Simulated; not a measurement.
# LiRe2H3: what a guessed cell relaxes into, part 2 of 3

Aim: relax a trial structure of LiRe2H3 and see where it ends, then test the end with a random kick.

DFT PBE, scalar-relativistic, plane waves, PAW. The steps go on from the part before.

### Step 4. Spin check on a coarse mesh

The input, input.yaml:

```yaml
crystal:
  lattice:
    - [4.601343655, 0.0, 0.0]
    - [-2.3006718275, 3.9848804968, 0.0]
    - [0.0, 0.0, 2.9121487306]
  atoms:
    - { symbol: Li, position: [0.0, 0.0, 0.5] }
    - { symbol: Re, position: [0.6666666667, 0.3333333333, 0.0], spin: 1.0 }
    - { symbol: Re, position: [0.3333333333, 0.6666666667, 0.0], spin: 1.0 }
    - { symbol: H, position: [0.5, 0.5, 0.5] }
    - { symbol: H, position: [0.5, 0.0, 0.5] }
    - { symbol: H, position: [0.0, 0.5, 0.5] }
basis:
  ecutwfc: 420
kpoints:
  mp_grid: { grid: [6, 6, 6] }
hamiltonian:
  xc: pbe
scf:
  occupations: { method: gaussian, width: 0.1 }
  lower_state_search: "off"
output:
  forces: true
  stress: true
  eigenvalues: true
  populations: true
magnetization:
  spin_polarized: true
```

On the command line:

```console
> dft run input.yaml --threads 1 --pin off --max-ram 2048MiB --backend cpu --events-out ev --progress --plain --runs-dir out
```

The program printed, cut to the lines that bear on the results:

```text
[...]
SCF converged after 16 iterations
Magnetization: 0.0000 μB (18.0000 up, 18.0000 down)
Absolute magnetization: 0.0000 μB (∫|ρ↑−ρ↓|, with the PAW one-centre terms)
Spin contamination: 0.0000 ħ² per cell (⟨S²⟩ above its minimum at these occupations)
[...]
        0.000000       0.000000      -0.066129
  P = ⅓ Tr σ = -0.0436 GPa (-0.436 kbar)
--- Band table (eV; the first three rows and the last of 56) ---
[... band rows left out ...]
[...]
--- Löwdin populations: 6 sites ---
  site symbol       q [e]    m [muB]
     0     Li      2.5337     0.0000
     1     Re     14.8747     0.0000
     2     Re     14.8747     0.0000
     3      H      1.1038    -0.0000
     4      H      1.1038    -0.0000
     5      H      1.1038    -0.0000
  spilling = 0.011262 (of n_electrons = 36.000000)
```

Wall time 5.7 s (1 thread of Intel Xeon Platinum 8488C (Sapphire Rapids), shared host); peak memory 0.41 GiB.

By site:

| atom | Löwdin electrons |
| --- | --- |
| Li1 | 2.53 |
| Re2 | 14.87 |
| Re3 | 14.87 |
| H4 | 1.10 |
| H5 | 1.10 |
| H6 | 1.10 |

The Löwdin counts miss 0.41 of the 36 electrons, which the atomic orbitals do not span, so they are no charges.

The same cell is solved with trial moments on Re. The largest site moment that stays is 0.00 μB and the cell's total 0.00 μB. The workflow keeps spin only above 0.25 μB on a site, so the next run goes without spin.

### Step 5. Relaxation on the finer mesh

The end of the coarse run is made exact in the group found at a tolerance of 0.06 Å and reduced to its primitive cell.

The input, input.yaml:

```yaml
crystal:
  lattice:
    - [4.601343655, 0.0, 0.0]
    - [-2.3006718275, 3.9848804968, 0.0]
    - [0.0, 0.0, 2.9121487306]
  atoms:
    - { symbol: Li, position: [0.0, 0.0, 0.5] }
    - { symbol: Re, position: [0.6666666667, 0.3333333333, 0.0] }
    - { symbol: Re, position: [0.3333333333, 0.6666666667, 0.0] }
    - { symbol: H, position: [0.5, 0.5, 0.5] }
    - { symbol: H, position: [0.5, 0.0, 0.5] }
    - { symbol: H, position: [0.0, 0.5, 0.5] }
basis:
  ecutwfc: 420
kpoints:
  mp_grid: { grid: [12, 12, 12] }
hamiltonian:
  xc: pbe
scf:
  occupations: { method: gaussian, width: 0.1 }
output:
  forces: true
  stress: true
  eigenvalues: true
relax:
  adjacent_minimum: "off"
  f_tol: 0.01
  max_steps: 80
  cell: { stress_tol: 0.05 }
```

On the command line:

```console
> dft run input.yaml --threads 1 --pin off --max-ram 2048MiB --backend cpu --events-out ev --progress --plain --runs-dir out
```

The program printed:

```text
Warning: RAYON_NUM_THREADS=1 ignored (pool sized by the plan → 1); use --threads N
[... 10 set-up lines as earlier in the session ...]
Crystal: 6 atoms, lattice volume = 53.397 Å³
Basis set: ecut = 420 eV, 1023 PW (Γ), exchange–correlation on 64×64×40 points (8 copies of the dense FFT grid, shifted against one another)
Bands: 24, of which v1, the nominal top of the filled ones, is band 18 counted from 1 (17 counted from 0)
Symmetry: 24 space group operations
Space group: P6/mmm (ITA 191), of the structure as read, at distance tolerance 3.8e-5 Å
k-points: 133 of 1728
[... 10 set-up lines as earlier in the session ...]
SCF iter   1: F=—  HF=-21986.497241 eV  |F-HF|=—  |Δ(HF+E_count)|=         —  Δρ=1.08e-2  dr2=4.04e-2  ethr=1.77e-3  ⟨swp⟩=5.0  Hψ=12957  notcnv=0  defer=4
preconditioner: auto → none  [metal: Δε(μ)=0.031 eV  Ē_g=7.330 eV  σ=0.100 eV  W_gap=0.17  n_scr=8 (ndim 8)  ℏωp=21.6 eV  f_vac=0.000  D(μ)=2.71/eV (n_scr^D=26)  sad-step TF]
SCF iter   2: F=—  HF=-21986.487586 eV  |F-HF|=—  |Δ(HF+E_count)|=   9.65e-3  Δρ=5.32e-3  dr2=1.07e-2  ethr=1.12e-4  ⟨swp⟩=1.0  Hψ=4256  notcnv=0  defer=7
SCF iter   3: F=—  HF=-21986.484518 eV  |F-HF|=—  |Δ(HF+E_count)|=   3.07e-3  Δρ=3.28e-4  dr2=2.96e-5  ethr=2.98e-5  ⟨swp⟩=2.7  Hψ=5302  notcnv=0  defer=7
SCF iter   4: F=—  HF=-21986.484575 eV  |F-HF|=—  |Δ(HF+E_count)|=   5.67e-5  Δρ=6.03e-5  dr2=2.37e-6  ethr=8.22e-8  ⟨swp⟩=2.5  Hψ=5293  notcnv=0  defer=7
iter 5 did not close the SCF: its close was put off for the readings that it lacked (scf_convergence_deferred on its scf_iter line)
SCF iter   5: F=-21986.484575 eV  HF=-21986.484575 eV  |F-HF|=1.87e-8  |Δ(HF+E_count)|=   4.48e-7  Δρ=1.30e-5  dr2=6.19e-8  ethr=6.59e-9  ⟨swp⟩=2.4  Hψ=4791  notcnv=0  defer=7
SCF iter   6: F=-21986.484575 eV  HF=-21986.484575 eV  |F-HF|=1.42e-10  |Δ(HF+E_count)|=   4.10e-9  Δρ=1.74e-6  dr2=9.04e-10  ethr=1.72e-10  ⟨swp⟩=5.4  Hψ=12513  notcnv=0
SCF 1 converged in 6 iterations: F = -21986.484575 eV  dr2 = 9.04e-10
relax step   1: F+E_penalty+E_count = -21986.48457466 eV  Δ(F+E_penalty+E_count) = +0.000e0 eV  max|allowed force component| = 1.850e-17 eV/Å  Δτ_max = 0.0000 Å  P = -0.320 GPa  Ω = 53.397 Å³  (6 SCF iters, dr2 threshold 1.00e-7 eV, accepted)
Crystal: 6 atoms, lattice volume = 53.230 Å³
[... 2 set-up lines as earlier in the session ...]
iter 1 solved again at ethr=1.18e-6 eV; its pass at ethr=3.10e-3 eV (dr2=4.25e-4 eV) is discarded
SCF iter   1: F=—  HF=-21986.485716 eV  |F-HF|=—  |Δ(HF+E_count)|=         —  Δρ=1.03e-3  dr2=7.34e-4  ethr=1.18e-6  ⟨swp⟩=2.5  Hψ=16921  notcnv=0
eigensolver tolerance schedule calibrated: the retry pair's looser diagonalisation under-reported the residual by θ = 0.42 (0.12/decade); ethr = c·dr2/N_el runs at the constant in force after the calibration composes with the one it found (an armed cap, an earlier calibration), c = 6.6e-2
preconditioner: auto → none  [metal: Δε(μ)=0.011 eV  Ē_g=7.370 eV  σ=0.100 eV  W_gap=0.06  n_scr=8 (ndim 8)  ℏωp=21.6 eV  f_vac=0.000  D(μ)=2.59/eV (n_scr^D=26)]
SCF iter   2: F=—  HF=-21986.485453 eV  |F-HF|=—  |Δ(HF+E_count)|=   2.63e-4  Δρ=2.39e-4  dr2=1.68e-5  ethr=1.18e-6  ⟨swp⟩=2.1  Hψ=4468  notcnv=0
SCF iter   3: F=—  HF=-21986.485501 eV  |F-HF|=—  |Δ(HF+E_count)|=   4.72e-5  Δρ=9.65e-5  dr2=2.21e-6  ethr=3.09e-8  ⟨swp⟩=2.2  Hψ=4294  notcnv=0
iter 4 did not close the SCF: its close was put off for the readings that it lacked (scf_convergence_deferred on its scf_iter line)
SCF iter   4: F=-21986.485501 eV  HF=-21986.485501 eV  |F-HF|=2.12e-9  |Δ(HF+E_count)|=   7.81e-8  Δρ=8.89e-6  dr2=1.95e-8  ethr=4.06e-9  ⟨swp⟩=2.5  Hψ=4513  notcnv=0
iter 5 did not close the SCF: its close was put off for the readings that it lacked (scf_convergence_deferred on its scf_iter line)
SCF iter   5: F=-21986.485501 eV  HF=-21986.485501 eV  |F-HF|=6.91e-11  |Δ(HF+E_count)|=   3.23e-9  Δρ=1.63e-6  dr2=6.75e-10  ethr=3.58e-11  ⟨swp⟩=2.0  Hψ=5549  notcnv=0
SCF iter   6: F=-21986.485501 eV  HF=-21986.485501 eV  |F-HF|=3.64e-12  |Δ(HF+E_count)|=  2.44e-10  Δρ=2.33e-7  dr2=8.76e-12  ethr=1.24e-12  ⟨swp⟩=1.0  Hψ=8129  notcnv=0
SCF 2 converged in 6 iterations: F = -21986.485501 eV  dr2 = 8.76e-12
relax step   2: F+E_penalty+E_count = -21986.48550057 eV  Δ(F+E_penalty+E_count) = -9.259e-4 eV  max|allowed force component| = 1.850e-17 eV/Å  Δτ_max = 0.0000 Å  P = +0.387 GPa  Ω = 53.230 Å³  energy of the carried Pulay correction = +2.164e-4 eV  (6 SCF iters, dr2 threshold 6.00e-7 eV, accepted)
Crystal: 6 atoms, lattice volume = 53.352 Å³
iter 1 solved again at ethr=1.18e-7 eV; its pass at ethr=3.10e-3 eV (dr2=4.23e-5 eV) is discarded
SCF iter   1: F=—  HF=-21986.485617 eV  |F-HF|=—  |Δ(HF+E_count)|=         —  Δρ=3.40e-4  dr2=7.57e-5  ethr=1.18e-7  ⟨swp⟩=2.9  Hψ=15633  notcnv=0
preconditioner: auto → none  [metal: Δε(μ)=0.020 eV  Ē_g=7.348 eV  σ=0.100 eV  W_gap=0.11  n_scr=8 (ndim 8)  ℏωp=21.6 eV  f_vac=0.000  D(μ)=2.59/eV (n_scr^D=26)]
SCF iter   2: F=—  HF=-21986.485642 eV  |F-HF|=—  |Δ(HF+E_count)|=   2.49e-5  Δρ=9.46e-5  dr2=2.80e-6  ethr=1.18e-7  ⟨swp⟩=2.0  Hψ=4383  notcnv=0
iter 3 did not close the SCF: its close was put off for the readings that it lacked (scf_convergence_deferred on its scf_iter line)
SCF iter   3: F=-21986.485642 eV  HF=-21986.485642 eV  |F-HF|=6.46e-8  |Δ(HF+E_count)|=   5.86e-7  Δρ=3.52e-5  dr2=3.39e-7  ethr=7.78e-9  ⟨swp⟩=2.1  Hψ=3588  notcnv=0
iter 4 did not close the SCF: its close was put off for the readings that it lacked (scf_convergence_deferred on its scf_iter line)
SCF iter   4: F=-21986.485642 eV  HF=-21986.485642 eV  |F-HF|=7.20e-10  |Δ(HF+E_count)|=   3.90e-8  Δρ=2.76e-6  dr2=2.63e-9  ethr=9.43e-10  ⟨swp⟩=2.0  Hψ=3516  notcnv=0
iter 5 did not close the SCF: its close was put off for the readings that it lacked (scf_convergence_deferred on its scf_iter line)
SCF iter   5: F=-21986.485642 eV  HF=-21986.485642 eV  |F-HF|=2.18e-11  |Δ(HF+E_count)|=  9.82e-11  Δρ=5.59e-7  dr2=1.20e-10  ethr=7.30e-12  ⟨swp⟩=2.2  Hψ=5206  notcnv=0
SCF iter   6: F=-21986.485642 eV  HF=-21986.485642 eV  |F-HF|=1.09e-11  |Δ(HF+E_count)|=  1.46e-11  Δρ=9.58e-8  dr2=1.67e-12  ethr=1.00e-12  ⟨swp⟩=1.0  Hψ=7586  notcnv=0
SCF 3 converged in 6 iterations: F = -21986.485642 eV  dr2 = 1.67e-12
relax step   3: F+E_penalty+E_count = -21986.48564182 eV  Δ(F+E_penalty+E_count) = -1.413e-4 eV  max|allowed force component| = 1.696e-17 eV/Å  Δτ_max = 0.0000 Å  P = -0.084 GPa  Ω = 53.352 Å³  energy of the carried Pulay correction = +5.761e-5 eV  (6 SCF iters, dr2 threshold 6.00e-7 eV, accepted)
Crystal: 6 atoms, lattice volume = 53.320 Å³
iter 1 solved again at ethr=2.05e-9 eV; its pass at ethr=3.10e-3 eV (dr2=7.39e-7 eV) is discarded
SCF iter   1: F=—  HF=-21986.485638 eV  |F-HF|=—  |Δ(HF+E_count)|=         —  Δρ=5.25e-5  dr2=1.29e-6  ethr=2.05e-9  ⟨swp⟩=3.0  Hψ=15627  notcnv=0
preconditioner: auto → none  [metal: Δε(μ)=0.023 eV  Ē_g=7.352 eV  σ=0.100 eV  W_gap=0.13  n_scr=8 (ndim 8)  ℏωp=21.6 eV  f_vac=0.000  D(μ)=2.59/eV (n_scr^D=26)]
SCF iter   2: F=—  HF=-21986.485689 eV  |F-HF|=—  |Δ(HF+E_count)|=   5.10e-5  Δρ=1.95e-5  dr2=1.16e-7  ethr=2.05e-9  ⟨swp⟩=2.0  Hψ=5317  notcnv=0
iter 3 did not close the SCF: its close was put off for the readings that it lacked (scf_convergence_deferred on its scf_iter line)
SCF iter   3: F=-21986.485689 eV  HF=-21986.485689 eV  |F-HF|=9.86e-10  |Δ(HF+E_count)|=   2.51e-8  Δρ=5.00e-6  dr2=6.38e-9  ethr=3.22e-10  ⟨swp⟩=2.0  Hψ=3545  notcnv=0
iter 4 did not close the SCF: its close was put off for the readings that it lacked (scf_convergence_deferred on its scf_iter line)
SCF iter   4: F=-21986.485689 eV  HF=-21986.485689 eV  |F-HF|=2.55e-11  |Δ(HF+E_count)|=  2.29e-10  Δρ=6.08e-7  dr2=7.38e-11  ethr=1.77e-11  ⟨swp⟩=2.3  Hψ=4213  notcnv=0
iter 5 did not close the SCF: its close was put off for the readings that it lacked (scf_convergence_deferred on its scf_iter line)
SCF iter   5: F=-21986.485689 eV  HF=-21986.485689 eV  |F-HF|=7.28e-12  |Δ(HF+E_count)|=  2.18e-11  Δρ=7.91e-8  dr2=9.58e-13  ethr=1.00e-12  ⟨swp⟩=1.0  Hψ=3195  notcnv=0
SCF iter   6: F=-21986.485689 eV  HF=-21986.485689 eV  |F-HF|=1.09e-11  |Δ(HF+E_count)|=    0.00e0  Δρ=8.91e-9  dr2=2.08e-14  ethr=1.00e-12  ⟨swp⟩=1.0  Hψ=6916  notcnv=0
SCF 4 converged in 6 iterations: F = -21986.485689 eV  dr2 = 2.08e-14
relax step   4: F+E_penalty+E_count = -21986.48568861 eV  Δ(F+E_penalty+E_count) = -4.679e-5 eV  max|allowed force component| = 2.621e-17 eV/Å  Δτ_max = 0.0000 Å  P = +0.024 GPa  Ω = 53.320 Å³  energy of the carried Pulay correction = +9.881e-5 eV  (6 SCF iters, dr2 threshold 2.05e-8 eV, accepted)
[... 1 set-up line as earlier in the session ...]
iter 1 solved again at ethr=5.93e-8 eV; its pass at ethr=3.10e-3 eV (dr2=2.13e-5 eV) is discarded
SCF iter   1: F=—  HF=-21986.485558 eV  |F-HF|=—  |Δ(HF+E_count)|=         —  Δρ=1.85e-5  dr2=2.20e-8  ethr=5.93e-8  ⟨swp⟩=3.1  Hψ=20249  notcnv=0
preconditioner: auto → none  [metal: Δε(μ)=0.024 eV  Ē_g=7.352 eV  σ=0.100 eV  W_gap=0.13  n_scr=8 (ndim 8)  ℏωp=21.6 eV  f_vac=0.000  D(μ)=2.59/eV (n_scr^D=26)]
SCF iter   2: F=—  HF=-21986.485609 eV  |F-HF|=—  |Δ(HF+E_count)|=   5.06e-5  Δρ=9.00e-6  dr2=5.04e-9  ethr=6.11e-11  ⟨swp⟩=2.4  Hψ=5420  notcnv=0
SCF iter   3: F=—  HF=-21986.485609 eV  |F-HF|=—  |Δ(HF+E_count)|=   1.28e-8  Δρ=1.45e-6  dr2=5.11e-10  ethr=1.40e-11  ⟨swp⟩=2.0  Hψ=4404  notcnv=0
iter 4 did not close the SCF: its close was put off for the readings that it lacked (scf_convergence_deferred on its scf_iter line)
SCF iter   4: F=-21986.485609 eV  HF=-21986.485609 eV  |F-HF|=0.00e0  |Δ(HF+E_count)|=  2.22e-10  Δρ=3.15e-7  dr2=2.66e-11  ethr=1.42e-12  ⟨swp⟩=2.2  Hψ=4362  notcnv=0
iter 5 did not close the SCF: its close was put off for the readings that it lacked (scf_convergence_deferred on its scf_iter line)
SCF iter   5: F=-21986.485609 eV  HF=-21986.485609 eV  |F-HF|=0.00e0  |Δ(HF+E_count)|=  1.09e-11  Δρ=9.86e-8  dr2=2.94e-12  ethr=1.00e-12  ⟨swp⟩=1.0  Hψ=3192  notcnv=0
iter 6 did not close the SCF: its close was put off for the readings that it lacked (scf_convergence_deferred on its scf_iter line)
SCF iter   6: F=-21986.485609 eV  HF=-21986.485609 eV  |F-HF|=1.46e-11  |Δ(HF+E_count)|=  7.28e-12  Δρ=6.20e-9  dr2=2.90e-14  ethr=1.00e-12  ⟨swp⟩=1.0  Hψ=3192  notcnv=0
iter 7 did not close the SCF: its close was put off for the readings that it lacked (scf_convergence_deferred on its scf_iter line)
SCF iter   7: F=-21986.485609 eV  HF=-21986.485609 eV  |F-HF|=0.00e0  |Δ(HF+E_count)|=    0.00e0  Δρ=1.74e-9  dr2=1.56e-15  ethr=1.00e-12  ⟨swp⟩=1.0  Hψ=3192  notcnv=0
SCF iter   8: F=-21986.485609 eV  HF=-21986.485609 eV  |F-HF|=7.28e-12  |Δ(HF+E_count)|=  3.64e-12  Δρ=4.11e-10  dr2=9.32e-17  ethr=1.00e-12  ⟨swp⟩=1.0  Hψ=6919  notcnv=0
SCF 5 converged in 8 iterations: F = -21986.485609 eV  dr2 = 9.32e-17
relax step   5: F+E_penalty+E_count = -21986.48560902 eV  Δ(F+E_penalty+E_count) = +7.960e-5 eV  max|allowed force component| = 1.850e-17 eV/Å  Δτ_max = 0.0000 Å  P = +0.024 GPa  Ω = 53.320 Å³  stress off target by 3.61e-2 GPa  SCF on the basis re-selected at this cell (its energy is not comparable with the rows above)  (8 SCF iters)
basis re-selected at this cell: Δ(F+E_penalty+E_count) = +7.960e-5 eV, ΔP = +0.000 GPa vs the last step (what re-selecting the basis moved, of the pressure what is left beyond the Pulay correction that the steps carried, after the strain that the cell walked since its last selection, with what the two solves' SCF thresholds leave and, on support functions, any second-order correction that the steps lacked; it is no measure of the basis error at this ecutwfc). This SCF's stress stands 3.61e-2 GPa from its target on what of the cell is left free (relax.cell.stress_tol is 5.00e-2 GPa) and its largest allowed force component is 1.85e-17 eV/Å (relax.f_tol is 1.00e-2 eV/Å): within both
SCF converged after 8 iterations
Free energy (F): -21986.485609 eV
Harris-Foulkes:  -21986.485609 eV  (|F-HF|=7.28e-12)
Internal energy: -21986.472651 eV  (E = F + TS)
E sigma→0 (E₀):  -21986.479130 eV
Entropy (-TS):   -0.012958 eV (-2.160 meV/atom)
Fermi energy:    14.475490 eV
--- Per-component energies (eV) ---
  E_band       = -462.768173
  E_kinetic    = 1144.424916
  E_local      = -2632.766281  (includes V_loc(G=0)·N_el)
  E_nonlocal   = 72.101607
  E_hartree    = 955.547995
  E_xc         = -844.449862
  E_vxc        = -655.647254  (∫ρ·V_xc dr)
  E_paw        = -17341.398210  (= ΣΔE_a)
  E_vpaw       = -301.973809  (= ΣTr[D̂ρ^β])
  E_aug_tail   = -0.003342  (compensation charges beyond the density's cutoff)
  E_ewald      = -3339.929473
  E_smearing   = -0.012958  (= −TS)
  E_closure    = 0.000000  (closes the sum)
  Σ components = -21986.485609   (vs F -21986.485609, Δ=0.00e0)
--- Forces (eV/Å), atoms counted from 1 ---
  atom   1  Li     0.00000000    -0.00000000     0.00000000
  atom   2  Re    -0.00000000    -0.00000000     0.00000000
  atom   3  Re     0.00000000     0.00000000     0.00000000
  atom   4  H     -0.00000000    -0.00000000     0.00000000
  atom   5  H      0.00000000     0.00000000     0.00000000
  atom   6  H     -0.00000000     0.00000000     0.00000000
  max |Σ_I F_I| component: 5.26e-31 eV/Å
--- Stress (GPa, compression-positive) ---
        0.036088       0.000000      -0.000000
        0.000000       0.036088      -0.000000
       -0.000000      -0.000000       0.000027
  P = ⅓ Tr σ = 0.0241 GPa (0.241 kbar)
--- Band table (eV; the first three rows and the last of 133) ---
  k-point 0: bands = ["-65.4222", "-65.3313", "-31.0266", "-27.6288", "-27.6288", "-27.2130", "-27.0770", "-27.0207", "-27.0207", "3.1319", "9.0151", "9.0151", "10.0701", "10.5117", "11.5992", "11.5992", "13.6836", "13.6836", "15.9261", "15.9261", "16.0969", "16.0969", "19.7910", "21.4166"]
  k-point 1: bands = ["-65.4207", "-65.3300", "-31.0258", "-27.6250", "-27.6250", "-27.2440", "-27.1038", "-27.0182", "-27.0182", "3.3208", "8.8376", "8.8376", "10.1316", "10.8015", "11.6532", "11.6532", "13.4508", "13.4508", "15.8501", "15.8501", "16.4990", "16.4990", "19.7508", "21.5776"]
  k-point 2: bands = ["-65.4169", "-65.3264", "-31.0238", "-27.6144", "-27.6144", "-27.3279", "-27.1766", "-27.0115", "-27.0115", "3.8658", "8.3766", "8.3766", "10.2728", "11.6546", "11.8073", "11.8073", "13.1610", "13.1610", "15.2590", "15.2590", "17.7177", "17.7177", "19.5200", "21.5162"]
  k-point 132: bands = ["-65.3564", "-65.3564", "-31.0148", "-27.6370", "-27.5656", "-27.5656", "-27.2804", "-27.2804", "-26.9128", "6.3626", "6.9993", "6.9993", "10.7588", "11.5453", "11.5453", "14.3899", "15.5970", "15.5970", "15.6474", "15.6731", "15.6731", "17.8063", "19.0423", "19.0423"]
--- Relaxed structure (4 steps of the walk, 4 accepted, 1 SCFs on fresh bases) ---
  F+E_penalty+E_count = -21986.48560902 eV   max|allowed force component| = 1.850e-17 eV/Å   (the final SCF, on the basis selected at the relaxed cell)
  cell:  # Å, volume = 53.3202 Å³
    - [4.608954318505875, 0.0, 0.0]
    - [-2.3044771592529374, 3.991471524708082, 0.0]
    - [0.0, 0.0, 2.8983881793989736]
  atoms:
    - { symbol: Li, position: [2.3141313205505627e-35, -4.111485665381388e-36, 0.5] }
    - { symbol: Re, position: [0.6666666666666669, 0.3333333333333334, 0.0] }
    - { symbol: Re, position: [0.3333333333333334, 0.666666666666667, 0.0] }
    - { symbol: H, position: [0.5, 0.5000000000000001, 0.5] }
    - { symbol: H, position: [0.5, -2.928384688200213e-35, 0.5] }
    - { symbol: H, position: [5.551115123125783e-17, 0.5000000000000001, 0.5] }
```

Run time: 29 s. Hardware: 1 thread of Intel Xeon Platinum 8488C (Sapphire Rapids), shared host; peak memory 0.47 GiB.

The steps of the relaxation:

```
step  energy from step 1 (eV/cell)  largest force component (eV/Å)  pressure (GPa)  volume (Å³)
   1                        0.0000                          0.0000           -0.32        53.40
   2                       -0.0009                          0.0000            0.39        53.23
   3                       -0.0011                          0.0000           -0.08        53.35
   4                       -0.0011                          0.0000            0.02        53.32
   5                       -0.0010                          0.0000            0.02        53.32
```

Step 1 is the start. Step 5 repeats the geometry before it on a plane-wave basis chosen anew for that cell, so its energy need not be comparable with the rows above.

|  | before | after | change |
| --- | --- | --- | --- |
| a (Å) | 4.601 | 4.609 | +0.2 % |
| b (Å) | 4.601 | 4.609 | +0.2 % |
| c (Å) | 2.912 | 2.898 | -0.5 % |
| volume (Å³/atom) | 8.90 | 8.89 | -0.1 % |
| shortest distance (Å) | 1.971 | 1.967 | -0.2 % |
| space group (0.01 Å) | P6/mmm | P6/mmm | same |

Forces and stress were held to the start's 24 operations: a distortion of lower symmetry was not tested.

### Step 6. Kick test: the unmoved cell on a coarse mesh

The input, input.yaml:

```yaml
crystal:
  lattice:
    - [0.0, 0.0, -2.8983881794]
    - [2.3044771593, -3.9914715247, 0.0]
    - [-6.9134314778, -3.9914715247, 0.0]
  atoms:
    - { symbol: Li, position: [0.5, 0.0, 1.0] }
    - { symbol: Li, position: [0.5, 0.5, 0.5] }
    - { symbol: Re, position: [0.0, 0.0, 0.6666666667] }
    - { symbol: Re, position: [0.0, 0.5, 0.1666666667] }
    - { symbol: Re, position: [0.0, 0.5, 0.8333333333] }
    - { symbol: Re, position: [0.0, 1.0, 0.3333333333] }
    - { symbol: H, position: [0.5, 0.75, 0.75] }
    - { symbol: H, position: [0.5, 0.25, 0.25] }
    - { symbol: H, position: [0.5, 0.25, 0.75] }
    - { symbol: H, position: [0.5, 0.75, 0.25] }
    - { symbol: H, position: [0.5, 0.5, 1.0] }
    - { symbol: H, position: [0.5, 1.0, 0.5] }
basis:
  ecutwfc: 420
kpoints:
  mp_grid: { grid: [8, 6, 4] }
hamiltonian:
  xc: pbe
scf:
  occupations: { method: gaussian, width: 0.2 }
  lower_state_search: "off"
output:
  forces: true
  stress: true
  eigenvalues: true
```

On the command line:

```console
> dft run input.yaml --threads 1 --pin off --max-ram 2048MiB --backend cpu --events-out ev --progress --plain --runs-dir out
```

The program printed, cut to the lines that bear on the results:

```text
[...]
SCF converged after 6 iterations
Free energy (F): -43973.030528 eV
[...]
E sigma→0 (E₀):  -43972.976908 eV
Entropy (-TS):   -0.107241 eV (-8.937 meV/atom)
Fermi energy:    14.485710 eV
[...]
--- Forces (eV/Å), atoms counted from 1 ---
  atom   1  Li    -0.00000000     0.00000000     0.00000000
  atom   2  Li     0.00000000     0.00000000     0.00000000
  atom   3  Re     0.01475521     0.00851892    -0.00000000
[...]
  atom   5  Re    -0.01475521    -0.00851892    -0.00000000
  atom   6  Re    -0.01475521    -0.00851892    -0.00000000
  atom   7  H      0.00000000     0.00000000     0.00000000
  atom   8  H      0.00000000     0.00000000     0.00000000
[...]
--- Stress (GPa, compression-positive) ---
        0.816478       0.107216       0.000000
        0.107216       0.692676       0.000000
        0.000000       0.000000      -1.489595
  P = ⅓ Tr σ = 0.0065 GPa (0.065 kbar)
--- Band table (eV; the first three rows and the last of 60) ---
[...]
```

Run time: 8.7 s. Hardware: 1 thread of Intel Xeon Platinum 8488C (Sapphire Rapids), shared host; peak memory 0.55 GiB.

The cell holds 12 atoms, 2 times the relaxed one.

(Continued in part 3 of 3.)
